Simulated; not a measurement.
# C3H4OSi: a short trajectory

Aim: follow C3H4OSi for 30 steps with a Langevin thermostat (1500 K) and see how far bonds stretch and how energy moves between motion and potential.

Computed with an electronic-structure code, Gaussian basis. Level: r2SCAN/6-31G* with D4 dispersion.

**1. Structure used throughout**

The structure was relaxed beforehand with PBE0-D4 in a triple-zeta def2 set.

SMILES `C#C[SiH2]C=O`, 9 atoms, charge 0, spin multiplicity 1.

Atoms are counted from 1 here; the program's logs count them from 0.

Bond lengths: C1–C2 1.206 Å, C1–H6 1.066 Å, C2–Si3 1.820 Å, Si3–C4 1.931 Å, Si3–H7 1.482 Å, Si3–H8 1.482 Å, C4–O5 1.204 Å, C4–H9 1.115 Å. Angles: C2–C1–H6 179.6°, C1–C2–Si3 177.3°, C2–Si3–C4 109.1°, C2–Si3–H7 110.4°, C2–Si3–H8 110.3°, C4–Si3–H7 108.2°, C4–Si3–H8 108.1°, H7–Si3–H8 110.5°, Si3–C4–O5 120.3°, Si3–C4–H9 119.7°, O5–C4–H9 120.1°.

Geometry (Å):

```xyz
9
charge 0, multiplicity 1
C     2.0924    0.0705    1.3186
C     1.2283   -0.2065    0.5238
Si   -0.1238   -0.5614   -0.6417
C    -1.5888    0.6491   -0.2994
O    -2.5856    0.6007   -0.9722
H     2.8606    0.3099    2.0184
H     0.3296   -0.3561   -2.0375
H    -0.6160   -1.9466   -0.4535
H    -1.5081    1.3941    0.5266
```

**2. Dynamics**

The input, in.yaml:

```yaml
crystal:
  periodic: [false, false, false]
  atoms:
    - {symbol: C, position_ang: [2.092363, 0.070505, 1.318642]}
    - {symbol: C, position_ang: [1.228340, -0.206472, 0.523793]}
    - {symbol: Si, position_ang: [-0.123793, -0.561377, -0.641704]}
    - {symbol: C, position_ang: [-1.588848, 0.649064, -0.299427]}
    - {symbol: O, position_ang: [-2.585576, 0.600715, -0.972250]}
    - {symbol: H, position_ang: [2.860601, 0.309867, 2.018357]}
    - {symbol: H, position_ang: [0.329582, -0.356052, -2.037487]}
    - {symbol: H, position_ang: [-0.615976, -1.946627, -0.453491]}
    - {symbol: H, position_ang: [-1.508091, 1.394077, 0.526568]}
basis:
  gaussian: {orbitals: "6-31G*"}
hamiltonian: {xc: {name: r2SCAN}, dispersion: d4}
md: {timestep: 1 fs, n_steps: 30, ensemble: nvt_langevin, temperature: 1500, initial_velocities: maxwell_boltzmann, friction: 0.01, seed: 639}
```

Command:

```bash
dft run in.yaml --threads 2 --pin off --events-out ev --progress --plain --max-ram 4352MiB
```

Log, shortened:

```text
Functional definition: r2SCAN
  name "r2SCAN"
  cite "Furness, Kaplan, Ning, Perdew & Sun, J. Phys. Chem. Lett. 11, 8208 (2020) doi:10.1021/acs.jpclett.0c02405"
  cite "Furness, Kaplan, Ning, Perdew & Sun, J. Phys. Chem. Lett. 11, 9248 (2020) doi:10.1021/acs.jpclett.0c03077"
  parent r2scan
[...]
1002 factors; their error is unknown
[...]
mean field -13093.73043154 eV, -481.1857181098 hartree, gradient 1.6e-5 eV, S^2 0.000000; 0 other end points of the search recorded, 0 dependent functions left out
[...]
reference -13093.73044006 eV, -481.1857184231 hartree; 22, 22 occupied and 65, 65 virtual orbitals, 1002 factors
md step     0: t =     0.00 fs  T =  1333.3 K  F+E_penalty+E_count = -13093.77454716 eV  E_kin = 1.551120 eV  (28 SCF iters)
[...]
md step     7: t =     7.00 fs  T =   721.1 K  F+E_penalty+E_count = -13093.06263916 eV  E_kin = 0.838892 eV  (31 SCF iters, 3 dispersion substeps)
[...]
md step    14: t =    14.00 fs  T =   615.1 K  F+E_penalty+E_count = -13092.81314043 eV  E_kin = 0.715564 eV  (32 SCF iters, 3 dispersion substeps)
[...]
md step    21: t =    21.00 fs  T =   899.0 K  F+E_penalty+E_count = -13092.83663913 eV  E_kin = 1.045884 eV  (31 SCF iters, 3 dispersion substeps)
[...]
md step    28: t =    28.00 fs  T =  1071.2 K  F+E_penalty+E_count = -13093.00098589 eV  E_kin = 1.246161 eV  (31 SCF iters, 3 dispersion substeps)
[...]
md step    29: t =    29.00 fs  T =  1013.2 K  F+E_penalty+E_count = -13092.94414262 eV  E_kin = 1.178723 eV  (31 SCF iters, 3 dispersion substeps)
[...]
md step    30: t =    30.00 fs  T =   906.2 K  F+E_penalty+E_count = -13092.83179994 eV  E_kin = 1.054272 eV  (29 SCF iters, 3 dispersion substeps)
Total energy: -13092.83180853 eV, -481.1526943233 hartree
Atom 0 at     2.161430    -0.167635     1.369702 Å, force     3.161213    -0.374453     1.091093 eV/Å
Atom 1 at     1.108590    -0.225800     0.814528 Å, force    -3.122971    -0.650672    -2.649788 eV/Å
Atom 2 at    -0.154714    -0.445191    -0.559092 Å, force     1.761044     1.198330    -1.019662 eV/Å
Atom 3 at    -1.610024     0.614258    -0.162809 Å, force    -2.315601    -2.155566    -3.108273 eV/Å
Atom 4 at    -2.541011     0.458455    -1.014552 Å, force     1.718498     1.421517     2.465560 eV/Å
Atom 5 at     3.183753    -0.342207     1.658014 Å, force    -0.292860     0.411690     0.433431 eV/Å
Atom 6 at     0.326662    -0.009900    -2.005730 Å, force    -0.087124    -0.502160     1.442577 eV/Å
Atom 7 at    -0.821411    -1.736670    -0.673900 Å, force     0.217620    -0.698780     0.223420 eV/Å
Atom 8 at    -1.705382     0.884075     0.870201 Å, force    -1.039820     1.350095     1.121643 eV/Å
Dipole moment:     0.532268    -0.084085     0.314329 e Å
```

Wall time 88 s (2 threads of Arm Neoverse V1, shared host).

**3. Frames and traces**

Every 2 steps, with energies from the start:

```
time (fs)  T (K)  potential (meV)  Si3–H7 (Å)
      0.0   1333              0.0       1.482
      2.0   1130            120.5       1.496
      4.0   1005            299.9       1.486
      6.0    807            563.3       1.488
      8.0    637            862.9       1.481
     10.0    376           1040.6       1.479
     12.0    408           1034.9       1.494
     14.0    615            961.4       1.505
     16.0    694            903.2       1.496
     18.0    833            904.1       1.452
     20.0    783            955.9       1.407
     22.0    875            871.8       1.407
     24.0   1007            735.9       1.471
     26.0    977            745.9       1.545
     28.0   1071            773.6       1.590
     30.0    906            942.7       1.586
```

Positions (Å) and forces (eV/Å) at 30.0 fs:

```xyz
9

C     2.161   -0.168    1.370    3.161   -0.374    1.091
C     1.109   -0.226    0.815   -3.123   -0.651   -2.650
Si   -0.155   -0.445   -0.559    1.761    1.198   -1.020
C    -1.610    0.614   -0.163   -2.316   -2.156   -3.108
O    -2.541    0.458   -1.015    1.718    1.422    2.466
H     3.184   -0.342    1.658   -0.293    0.412    0.433
H     0.327   -0.010   -2.006   -0.087   -0.502    1.443
H    -0.821   -1.737   -0.674    0.218   -0.699    0.223
H    -1.705    0.884    0.870   -1.040    1.350    1.122
```

**4. Outcome**

| quantity | value |
| --- | --- |
| length | 30 steps of 1.0 fs |
| temperature, first and last frame | 1333, 906 K |
| temperature, second half | mean 882 K, from 667 to 1071 K |
| swing of the potential | 1049 meV |
| range of Si3–H7 | 1.399 to 1.596 Å |

What this shows: The temperature starts at 1333 K and ranges from 340 to 1349 K; in so small a system it swings widely. The first value differs from the one set because the log counts other degrees of freedom than the draw of velocities did. Si3–H7 swings most, by 0.20 Å; no bond breaks. A run of 30 fs gives no averages.
